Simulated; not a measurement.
**C4H9Al: a short trajectory**

What does C4H9Al do in its first 30 fs with a Nosé-Hoover thermostat, with the temperature set to 500 K?

The runs use an electronic-structure code, Gaussian basis; PBE/def2-SVP.

## 1. The geometry

The geometry comes from an earlier relaxation with PBE0-D4 in a triple-zeta def2 set; it is a stationary point, not always the lowest conformer.

SMILES `C=[CH][Al]([CH3])[CH3]`, 14 atoms, charge 0, spin multiplicity 1.

Atoms are counted from 1 here; the program's logs count them from 0.

Bond lengths: C1–C2 1.336 Å, C1–H6 1.089 Å, C1–H7 1.088 Å, C2–Al3 1.950 Å, C2–H8 1.092 Å, Al3–C4 1.956 Å, Al3–C5 1.956 Å, C4–H9 1.095 Å, C4–H10 1.093 Å, C4–H11 1.097 Å, C5–H12 1.097 Å, C5–H13 1.094 Å, C5–H14 1.093 Å. Angles: C2–C1–H6 123.1°, C2–C1–H7 121.8°, H6–C1–H7 115.1°, C1–C2–Al3 121.6°, C1–C2–H8 116.0°, Al3–C2–H8 122.4°, C2–Al3–C4 118.8°, C2–Al3–C5 119.8°, C4–Al3–C5 121.4°, Al3–C4–H9 111.3°, Al3–C4–H10 113.7°, Al3–C4–H11 110.3°, H9–C4–H10 107.9°, H9–C4–H11 106.3°, H10–C4–H11 107.1°, Al3–C5–H12 110.2°, Al3–C5–H13 112.0°, Al3–C5–H14 113.0° and more.

## 2. The run

Contents of in.yaml:

```yaml
crystal:
  periodic: [false, false, false]
  atoms:
    - {symbol: C, position_ang: [-2.497569, -0.026597, -0.292015]}
    - {symbol: C, position_ang: [-1.363301, 0.297544, -0.918994]}
    - {symbol: Al, position_ang: [0.377761, 0.052134, -0.075902]}
    - {symbol: C, position_ang: [0.452776, -0.686133, 1.734033]}
    - {symbol: C, position_ang: [2.005156, 0.542801, -1.042791]}
    - {symbol: H, position_ang: [-3.482604, 0.106385, -0.737321]}
    - {symbol: H, position_ang: [-2.498054, -0.445964, 0.712303]}
    - {symbol: H, position_ang: [-1.473018, 0.712807, -1.922485]}
    - {symbol: H, position_ang: [1.278479, -1.396963, 1.839984]}
    - {symbol: H, position_ang: [-0.466569, -1.191847, 2.040004]}
    - {symbol: H, position_ang: [0.639170, 0.112070, 2.462356]}
    - {symbol: H, position_ang: [2.269230, -0.241715, -1.762367]}
    - {symbol: H, position_ang: [1.876866, 1.461696, -1.623023]}
    - {symbol: H, position_ang: [2.868477, 0.674484, -0.385184]}
basis:
  gaussian: {orbitals: def2-SVP}
hamiltonian: {xc: {name: PBE}}
md: {timestep: 1 fs, n_steps: 30, ensemble: nvt_nose_hoover, temperature: 500, initial_velocities: maxwell_boltzmann, seed: 352}
```

Started as:

```
$ dft run in.yaml --threads 4 --pin off --events-out ev --progress --plain --max-ram 10444MiB
```

Standard output, cut to the lines that bear on the results:

```text
Functional definition: PBE
  name "PBE"
  cite "Perdew, Burke & Ernzerhof, Phys. Rev. Lett. 77, 3865 (1996) doi:10.1103/PhysRevLett.77.3865"
  parent pbe
[...]
1347 factors; their error is unknown
[...]
mean field -10876.19326657 eV, -399.6927303978 hartree, gradient 1.8e-5 eV, S^2 0.000000; 0 other end points of the search recorded, 0 dependent functions left out
[...]
reference -10876.19330585 eV, -399.6927318414 hartree; 23, 23 occupied and 96, 96 virtual orbitals, 1347 factors
md step     0: t =     0.00 fs  T =   500.0 K  F+E_penalty+E_count = -10876.19326657 eV  E_kin = 0.775560 eV  conserved = -10875.41770658 eV  (29 SCF iters)
[...]
md step     7: t =     7.00 fs  T =   328.2 K  F+E_penalty+E_count = -10875.91776884 eV  E_kin = 0.509080 eV  conserved = -10875.40902111 eV  (31 SCF iters)
[...]
md step    14: t =    14.00 fs  T =   336.1 K  F+E_penalty+E_count = -10875.93078520 eV  E_kin = 0.521272 eV  conserved = -10875.41152086 eV  (31 SCF iters)
[...]
md step    21: t =    21.00 fs  T =   336.4 K  F+E_penalty+E_count = -10875.93108334 eV  E_kin = 0.521799 eV  conserved = -10875.41435636 eV  (31 SCF iters)
[...]
md step    28: t =    28.00 fs  T =   284.5 K  F+E_penalty+E_count = -10875.84240776 eV  E_kin = 0.441350 eV  conserved = -10875.41128213 eV  (31 SCF iters)
[...]
md step    29: t =    29.00 fs  T =   240.4 K  F+E_penalty+E_count = -10875.77106965 eV  E_kin = 0.372914 eV  conserved = -10875.40909345 eV  (31 SCF iters)
[...]
md step    30: t =    30.00 fs  T =   219.4 K  F+E_penalty+E_count = -10875.73667975 eV  E_kin = 0.340295 eV  conserved = -10875.40798633 eV  (30 SCF iters)
Total energy: -10875.73672018 eV, -399.6759526276 hartree
Atom 0 at    -2.503749     0.128446    -0.389823 Å, force     1.798226     0.138635    -0.328603 eV/Å
Atom 1 at    -1.239526     0.213574    -0.930002 Å, force    -1.447652    -0.318177     0.134016 eV/Å
Atom 2 at     0.469676    -0.059436     0.030005 Å, force     0.502384     0.456110    -0.605752 eV/Å
Atom 3 at     0.405573    -0.762536     1.903247 Å, force    -2.465942     0.383190     0.795250 eV/Å
Atom 4 at     1.858020     0.722142    -1.274649 Å, force    -0.453866    -0.814598     0.125761 eV/Å
Atom 5 at    -3.398782     0.316064    -0.960142 Å, force    -0.794818     0.145449    -0.637882 eV/Å
Atom 6 at    -2.695439    -0.088015     0.658537 Å, force     0.053005    -0.182140     0.664381 eV/Å
Atom 7 at    -1.278186     0.438872    -2.032836 Å, force     0.316177    -0.005596     0.482618 eV/Å
Atom 8 at     1.097018    -1.549373     2.292568 Å, force    -0.210659     0.259984    -0.195080 eV/Å
Atom 9 at    -0.730785    -1.146434     1.997994 Å, force     2.062155     0.190242    -0.282073 eV/Å
Atom 10 at     0.318003     0.077634     2.690938 Å, force     0.587726    -0.662941    -0.841215 eV/Å
Atom 11 at     2.011381     0.050201    -2.168268 Å, force    -0.176536     0.104956     0.433733 eV/Å
Atom 12 at     1.269033     1.576511    -1.684061 Å, force     0.301648     0.125670     0.096253 eV/Å
Atom 13 at     2.873879     1.028460    -0.962257 Å, force    -0.071848     0.179216     0.158593 eV/Å
Dipole moment:    -0.024936    -0.055993     0.094244 e Å
```

Wall time 32 s (4 threads of Arm Neoverse V2, shared host); peak memory 0.59 GiB.

## 3. Frames and traces

One row in 2; energies are counted from the first frame:

| time (fs) | T (K) | potential (meV) | conserved (meV) | C4–H10 (Å) |
| --- | --- | --- | --- | --- |
| 0.0 | 500 | 0.0 | 0.00 | 1.093 |
| 2.0 | 431 | 117.8 | 10.15 | 1.039 |
| 4.0 | 429 | 112.5 | 2.40 | 1.091 |
| 6.0 | 365 | 216.2 | 6.86 | 1.175 |
| 8.0 | 316 | 295.2 | 9.42 | 1.196 |
| 10.0 | 370 | 206.8 | 3.53 | 1.135 |
| 12.0 | 351 | 237.7 | 5.57 | 1.050 |
| 14.0 | 336 | 262.5 | 6.19 | 1.051 |
| 16.0 | 344 | 248.2 | 3.47 | 1.137 |
| 18.0 | 274 | 362.1 | 8.72 | 1.195 |
| 20.0 | 294 | 332.0 | 8.05 | 1.171 |
| 22.0 | 354 | 232.0 | 0.56 | 1.085 |
| 24.0 | 309 | 314.3 | 10.72 | 1.036 |
| 26.0 | 344 | 252.1 | 1.66 | 1.096 |
| 28.0 | 285 | 350.9 | 6.43 | 1.182 |
| 30.0 | 219 | 456.6 | 9.72 | 1.203 |

Positions (Å) and forces (eV/Å) at 30.0 fs:

```xyz
14

C    -2.504    0.128   -0.390    1.798    0.139   -0.329
C    -1.240    0.214   -0.930   -1.448   -0.318    0.134
Al    0.470   -0.059    0.030    0.502    0.456   -0.606
C     0.406   -0.763    1.903   -2.466    0.383    0.795
C     1.858    0.722   -1.275   -0.454   -0.815    0.126
H    -3.399    0.316   -0.960   -0.795    0.145   -0.638
H    -2.695   -0.088    0.659    0.053   -0.182    0.664
H    -1.278    0.439   -2.033    0.316   -0.006    0.483
H     1.097   -1.549    2.293   -0.211    0.260   -0.195
H    -0.731   -1.146    1.998    2.062    0.190   -0.282
H     0.318    0.078    2.691    0.588   -0.663   -0.841
H     2.011    0.050   -2.168   -0.177    0.105    0.434
H     1.269    1.577   -1.684    0.302    0.126    0.096
H     2.874    1.028   -0.962   -0.072    0.179    0.159
```

## 4. Results

| quantity | value |
| --- | --- |
| length | 30 steps of 1.0 fs |
| temperature, first and last frame | 500, 219 K |
| temperature, second half | mean 307 K, from 219 to 356 K |
| swing of the potential | 457 meV |
| largest change of the conserved energy | 10.85 meV |
| range of C4–H10 | 1.035 to 1.203 Å |

What this shows: From 500 K at the start the temperature swings between 219 and 500 K: with 14 atoms it has no steady value yet; starting near a minimum, about half of the kinetic energy flows into the potential. The conserved energy moves by 10.85 meV, 2.4 % of the potential's swing, so the step is short enough for this stretch. C4–H10 swings most, by 0.17 Å; no bond breaks. A run of 30 fs gives no averages.
